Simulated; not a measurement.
# SiAs− (triplet): correlated methods under varied settings

Aim: run SiAs− (triplet) at one geometry under a spread of methods and options, and see what each costs and gives.

Computed with an electronic-structure code, Gaussian basis. Level: the settings change from run to run.

18 further runs of the same task are left out: 6 that didn't finish, 12 set aside as unsound or not needed. Runs told in other sessions of the task aren't counted.

### 1 The system

The geometry is a PBE0/def2-TZVPD stationary point (not a proven minimum). No spin-orbit coupling is included. The filled d shell of As may be among the frozen orbitals whatever the setting's name suggests.

2 atoms, charge -1, spin multiplicity 3.

Atoms are counted from 1 here; the program's logs count them from 0.

Bond lengths: Si1–As2 2.289 Å.

### 2 MP2 on ROHF/aug-cc-pVDZ

in.yaml reads:

```yaml
crystal:
  periodic: [false, false, false]
  atoms:
    - {symbol: Si, position_ang: [0.000000, 0.000000, 0.000000]}
    - {symbol: As, position_ang: [0.000000, 0.000000, 2.289000]}
basis:
  gaussian: {orbitals: aug-cc-pVDZ}
total_charge: -1
magnetization: {spin_polarized: false, initial_magnetization: 2}
correlation: {method: mp2, electrons: outside_noble_gas}
output: {forces: true}
```

On the command line:

```bash
dft run in.yaml --threads 1 --pin off --events-out ev --progress --plain --max-ram 2393MiB
```

The log of the run, cut to the lines that bear on the results:

```text
Functional definition: HF
  name "HF"
  cite "Fock, Z. Phys. 61, 126 (1930) doi:10.1007/BF01340294"
  parent pbe
[...]
709 factors; integrals over basis functions are off by at most 6.3e-4 eV
[...]
mean field -68656.31080993 eV, -2523.0728853461 hartree, gradient 2.3e-6 eV, S^2 2.000000; 16 other end points of the search recorded, 0 dependent functions left out
[...]
19 core orbitals not correlated: weight in the atoms' cores, before any rotation towards them, 1.000 or more for the frozen orbitals, at most 0.000 for the correlated occupied ones
reference -68656.31080993 eV, -2523.0728853461 hartree; 6, 4 occupied and 38, 40 virtual orbitals, 709 factors
second order -4.61544370 eV of doubles, -0.11653375 eV of singles
[...]
Total energy: -68661.04278738 eV, -2523.2467823100 hartree
Atom 0 at     0.000000     0.000000     0.000000 Å, force    -0.000000     0.000000    -0.531867 eV/Å
Atom 1 at     0.000000     0.000000     2.289000 Å, force     0.000000    -0.000000     0.531867 eV/Å
Dipole moment:     0.000000     0.000000     0.598554 e Å
```

Wall time 16 s (1 thread of Arm Neoverse V1, shared host).

### 3 MP2 on UHF/aug-cc-pVDZ

Changes to in.yaml since step 2:

```diff
@@ -8,4 +8,3 @@
 total_charge: -1
-magnetization: {spin_polarized: false, initial_magnetization: 2}
+magnetization: {spin_polarized: true, initial_magnetization: 2}
 correlation: {method: mp2, electrons: outside_noble_gas}
-output: {forces: true}
```

Launched as before.

The log of the run, cut to the lines that bear on the results:

```text
Functional definition: HF
  name "HF"
  cite "Fock, Z. Phys. 61, 126 (1930) doi:10.1007/BF01340294"
  parent pbe
[...]
709 factors; integrals over basis functions are off by at most 6.3e-4 eV
[...]
mean field -68656.54290165 eV, -2523.0814145593 hartree, gradient 5.9e-6 eV, S^2 2.277004; 19 other end points of the search recorded, 0 dependent functions left out
19 core orbitals not correlated: weight in the atoms' cores, before any rotation towards them, 1.000 or more for the frozen orbitals, at most 0.000 for the correlated occupied ones
reference -68656.54290165 eV, -2523.0814145593 hartree; 6, 4 occupied and 38, 40 virtual orbitals, 709 factors
second order -4.30290764 eV of doubles, -0.00000000 eV of singles
Total energy: -68660.84580929 eV, -2523.2395434986 hartree
```

It took 16 s on 1 thread of Arm Neoverse V1, shared host.

From the report: ⟨S²⟩ of the determinant 2.277 (pure triplet: 2.00).

### 4 BCCD(T) on UHF/cc-pVDZ

in.yaml reads:

```yaml
crystal:
  periodic: [false, false, false]
  atoms:
    - {symbol: Si, position_ang: [0.000000, 0.000000, 0.000000]}
    - {symbol: As, position_ang: [0.000000, 0.000000, 2.289000]}
basis:
  gaussian: {orbitals: cc-pVDZ, fitting: {mean_field: def2-universal-jkfit}}
total_charge: -1
magnetization: {spin_polarized: true, initial_magnetization: 2}
hamiltonian: {pseudopotentials: {relativity: scalar}}
correlation: {method: bccd_t, electrons: valence}
accuracy: high
scf: {lower_state_search: full}
output: {forces: true}
```

The command is unchanged.

The log of the run, cut to the lines that bear on the results:

```text
Functional definition: HF
  name "HF"
  cite "Fock, Z. Phys. 61, 126 (1930) doi:10.1007/BF01340294"
  parent pbe
[...]
394 factors; integrals over basis functions are off by at most 1.8e-2 eV
[...]
mean field -69198.85132019 eV, -2543.0108813508 hartree, gradient 2.7e-8 eV, S^2 2.342083; 38 other end points of the search recorded, 0 dependent functions left out
determinant -69198.85132019 eV, -2543.0108813508 hartree, with singles and doubles -69204.19693825 eV, -2543.2073291913 hartree
determinant -69198.82001019 eV, -2543.0097307295 hartree, with singles and doubles -69204.19549016 eV, -2543.2072759749 hartree
determinant -69198.25125560 eV, -2542.9888293839 hartree, with singles and doubles -69203.67495476 eV, -2543.1881466517 hartree
determinant -69197.98839103 eV, -2542.9791692891 hartree, with singles and doubles -69203.40837043 eV, -2543.1783498585 hartree
[...]
determinant -69198.25125560 eV, -2542.9888293839 hartree, with singles and doubles -69203.67711907 eV, -2543.1882261889 hartree
14 core orbitals not correlated: weight in the atoms' cores, before any rotation towards them, 1.000 or more for the frozen orbitals, at most 0.000 for the correlated occupied ones
reference -69198.82001019 eV, -2543.0097307295 hartree; 11, 9 occupied and 20, 22 virtual orbitals, 394 factors
second order -4.43375562 eV of doubles, -0.00000000 eV of singles
cycle   1  -5.38941946 eV  change   -3.9e-3 eV  update   3.3e-2
[...]
cycle  28  -5.38634789 eV  change  -7.8e-10 eV  update   1.2e-9
perturbative correction -0.29905648 eV, -0.0109901230 hartree
[...]
Total energy: -69204.50541456 eV, -2543.2186654865 hartree
Relativity: scalar
Atom 0 at     0.000000     0.000000     0.000000 Å, force     0.000000     0.000000    -0.704582 eV/Å
Atom 1 at     0.000000     0.000000     2.289000 Å, force    -0.000000    -0.000000     0.704582 eV/Å
Dipole moment:     0.000000    -0.000000     0.651289 e Å
```

Wall time 44 s (1 thread of Arm Neoverse V1, shared host).

From the report: ⟨S²⟩ of the determinant 2.273 (pure triplet: 2.00); correlation -5.6854 eV; largest double amplitude 0.14.

### 5 CCSD on ROHF/aug-cc-pVDZ

in.yaml reads:

```yaml
crystal:
  periodic: [false, false, false]
  atoms:
    - {symbol: Si, position_ang: [0.000000, 0.000000, 0.000000]}
    - {symbol: As, position_ang: [0.000000, 0.000000, 2.289000]}
basis:
  gaussian: {orbitals: aug-cc-pVDZ}
total_charge: -1
magnetization: {spin_polarized: false, initial_magnetization: 2}
correlation: {method: ccsd, electrons: valence}
```

Same command.

The log of the run, cut to the lines that bear on the results:

```text
Functional definition: HF
  name "HF"
  cite "Fock, Z. Phys. 61, 126 (1930) doi:10.1007/BF01340294"
  parent pbe
[...]
709 factors; integrals over basis functions are off by at most 6.3e-4 eV
[...]
mean field -68656.31080993 eV, -2523.0728853461 hartree, gradient 2.3e-6 eV, S^2 2.000000; 23 other end points of the search recorded, 0 dependent functions left out
[...]
determinant -68656.31080993 eV, -2523.0728853461 hartree, with singles and doubles -68662.29812232 eV, -2523.2929150181 hartree
determinant -68655.85556484 eV, -2523.0561553975 hartree, with singles and doubles -68661.85182021 eV, -2523.2765137180 hartree
determinant -68655.19664668 eV, -2523.0319406017 hartree, with singles and doubles -68661.62713791 eV, -2523.2682567957 hartree
determinant -68654.37510619 eV, -2523.0017495456 hartree, with singles and doubles -68660.49337180 eV, -2523.2265916596 hartree
[...]
determinant -68652.90773772 eV, -2522.9478247490 hartree, with singles and doubles -68658.88931853 eV, -2523.1676437893 hartree
determinant -68656.31080993 eV, -2523.0728853461 hartree, with singles and doubles -68662.30286828 eV, -2523.2930894289 hartree
determinant -68655.85556484 eV, -2523.0561553975 hartree, with singles and doubles -68661.85302474 eV, -2523.2765579838 hartree
14 core orbitals not correlated: weight in the atoms' cores, before any rotation towards them, 1.000 or more for the frozen orbitals, at most 0.000 for the correlated occupied ones
reference -68656.31080993 eV, -2523.0728853461 hartree; 11, 9 occupied and 38, 40 virtual orbitals, 709 factors
second order -5.16053914 eV of doubles, -0.11871693 eV of singles
cycle   1  -5.99205859 eV  change   -2.4e-7 eV  update   4.3e-6
WARN: the results are in doubt because among natural orbitals full CI differs from the method by -0.097 eV
Total energy: -68662.30286852 eV, -2523.2930894377 hartree
In doubt: among natural orbitals full CI differs from the method by -0.097 eV
```

It took 47 s on 1 thread of Arm Neoverse V1, shared host.

From the report: correlation -5.9921 eV; T1 0.022; largest double amplitude 0.07. The program marks this result as in doubt; its last lines say why.

### 6 CCSD/pcseg-2

in.yaml reads:

```yaml
crystal:
  periodic: [false, false, false]
  atoms:
    - {symbol: Si, position_ang: [0.000000, 0.000000, 0.000000]}
    - {symbol: As, position_ang: [0.000000, 0.000000, 2.289000]}
basis:
  gaussian: {orbitals: pcseg-2, fitting: {mean_field: def2-universal-jkfit}}
total_charge: -1
magnetization: {spin_polarized: false, initial_magnetization: 2}
hamiltonian: {xc: {name: B3LYP}}
correlation: {method: ccsd, electrons: outside_noble_gas, diis_vectors: 2}
accuracy: high
```

The command is unchanged.

The log of the run, cut to the lines that bear on the results:

```text
Functional definition: B3LYP
  name "B3LYP"
  cite "Stephens, Devlin, Chabalowski & Frisch, J. Phys. Chem. 98, 11623 (1994) doi:10.1021/j100096a001"
  cite "Becke, Phys. Rev. A 38, 3098 (1988) doi:10.1103/PhysRevA.38.3098"
  cite "Lee, Yang & Parr, Phys. Rev. B 37, 785 (1988) doi:10.1103/PhysRevB.37.785"
  cite "Vosko, Wilk & Nusair, Can. J. Phys. 58, 1200 (1980) doi:10.1139/p80-159"
[...]
394 factors; integrals over basis functions are off by at most 7.9e-1 eV
[...]
mean field -68720.91063357 eV, -2525.4468850775 hartree, gradient 1.3e-8 eV, S^2 2.000000; 14 other end points of the search recorded, 0 dependent functions left out
[...]
19 core orbitals not correlated: weight in the atoms' cores, before any rotation towards them, 1.000 or more for the frozen orbitals, at most 0.000 for the correlated occupied ones
reference -68656.75233888 eV, -2523.0891112358 hartree; 6, 4 occupied and 52, 54 virtual orbitals, 394 factors
second order -5.50666860 eV of doubles, -0.32610861 eV of singles
cycle   1  -6.06356879 eV  change   -2.4e-1 eV  update   8.5e-2
[...]
cycle  45  -6.32573394 eV  change   8.8e-10 eV  update   1.1e-9
WARN: the results are in doubt because among natural orbitals full CI differs from the method by -0.099 eV
Total energy: -68663.07807282 eV, -2523.3215776702 hartree
In doubt: among natural orbitals full CI differs from the method by -0.099 eV
```

It took 54 s on 1 thread of Arm Neoverse V1, shared host.

From the report: correlation -6.3257 eV; T1 0.021; largest double amplitude 0.11. The orbitals are Kohn-Sham ones, so correlation energy and T1 don't compare with those on Hartree-Fock orbitals. Mind the lines of doubt at the end of the log.

### 7 BCCD(T) on ROHF/aug-cc-pVDZ

in.yaml reads:

```yaml
crystal:
  periodic: [false, false, false]
  atoms:
    - {symbol: Si, position_ang: [0.000000, 0.000000, 0.000000]}
    - {symbol: As, position_ang: [0.000000, 0.000000, 2.289000]}
basis:
  gaussian: {orbitals: aug-cc-pVDZ}
total_charge: -1
magnetization: {spin_polarized: false, initial_magnetization: 2}
hamiltonian: {pseudopotentials: {relativity: none}}
correlation: {method: bccd_t, electrons: outside_noble_gas}
```

The command is unchanged.

The log of the run, cut to the lines that bear on the results:

```text
Functional definition: HF
  name "HF"
  cite "Fock, Z. Phys. 61, 126 (1930) doi:10.1007/BF01340294"
  parent pbe
[...]
709 factors; integrals over basis functions are off by at most 6.3e-4 eV
[...]
mean field -68656.31080993 eV, -2523.0728853461 hartree, gradient 2.3e-6 eV, S^2 2.000000; 23 other end points of the search recorded, 0 dependent functions left out
[...]
determinant -68656.31080993 eV, -2523.0728853461 hartree, with singles and doubles -68661.79624700 eV, -2523.2744714403 hartree
determinant -68655.85556484 eV, -2523.0561553975 hartree, with singles and doubles -68661.35073077 eV, -2523.2580990207 hartree
determinant -68655.19664668 eV, -2523.0319406017 hartree, with singles and doubles -68661.12999846 eV, -2523.2499872579 hartree
determinant -68654.37510619 eV, -2523.0017495456 hartree, with singles and doubles -68659.99734438 eV, -2523.2083629882 hartree
[...]
determinant -68652.90773772 eV, -2522.9478247490 hartree, with singles and doubles -68658.39050061 eV, -2523.1493125687 hartree
determinant -68656.31080993 eV, -2523.0728853461 hartree, with singles and doubles -68661.80143164 eV, -2523.2746619720 hartree
determinant -68655.85556484 eV, -2523.0561553975 hartree, with singles and doubles -68661.35233578 eV, -2523.2581580036 hartree
19 core orbitals not correlated: weight in the atoms' cores, before any rotation towards them, 1.000 or more for the frozen orbitals, at most 0.000 for the correlated occupied ones
reference -68656.31080993 eV, -2523.0728853461 hartree; 6, 4 occupied and 38, 40 virtual orbitals, 709 factors
second order -4.61544370 eV of doubles, -0.11653375 eV of singles
cycle   1  -5.48234287 eV  change    8.3e-3 eV  update   1.9e-2
[...]
cycle  12  -5.47979133 eV  change   -1.9e-6 eV  update   9.9e-6
perturbative correction -0.32389738 eV, -0.0119030091 hartree
Total energy: -68662.11449864 eV, -2523.2861669722 hartree
```

Wall time 40 s (1 thread of Arm Neoverse V1, shared host).

From the report: correlation -5.8037 eV; largest double amplitude 0.07.

### 8 All runs side by side

 † marks a result that the program doubts.

| level | correlated | functions | energy (eV) | time |
| --- | --- | --- | --- | --- |
| MP2 on ROHF/aug-cc-pVDZ | outside noble gas | 63 | -68661.0428 | 16 s |
| MP2 on UHF/aug-cc-pVDZ | outside noble gas | 63 | -68660.8458 | 16 s |
| BCCD(T) on UHF/cc-pVDZ (relativity set) | valence | 45 | -69204.5054 | 44 s |
| CCSD on ROHF/aug-cc-pVDZ † | valence | 63 | -68662.3029 | 47 s |
| CCSD/pcseg-2 (on B3LYP orbitals) † | outside noble gas | 77 | -68663.0781 | 54 s |
| BCCD(T) on ROHF/aug-cc-pVDZ | outside noble gas | 63 | -68662.1145 | 40 s |

### 9 Results

| quantity | value |
| --- | --- |
| runs | 6 |
| quickest | MP2 on UHF/aug-cc-pVDZ, 16 s |
| slowest | CCSD/pcseg-2 (on B3LYP orbitals) †, 54 s |

In words: Total energies in different bases, with other cores or another treatment of relativity can't be set against each other. «valence» and «outside noble gas» are the program's key words; the logs give how many orbitals each freezes, and for Ga to Kr the 3d shell needn't follow the word's plain sense. CCSD/pcseg-2 (on B3LYP orbitals) † took 3 times as long as MP2 on UHF/aug-cc-pVDZ; the jobs differ in more than the method.
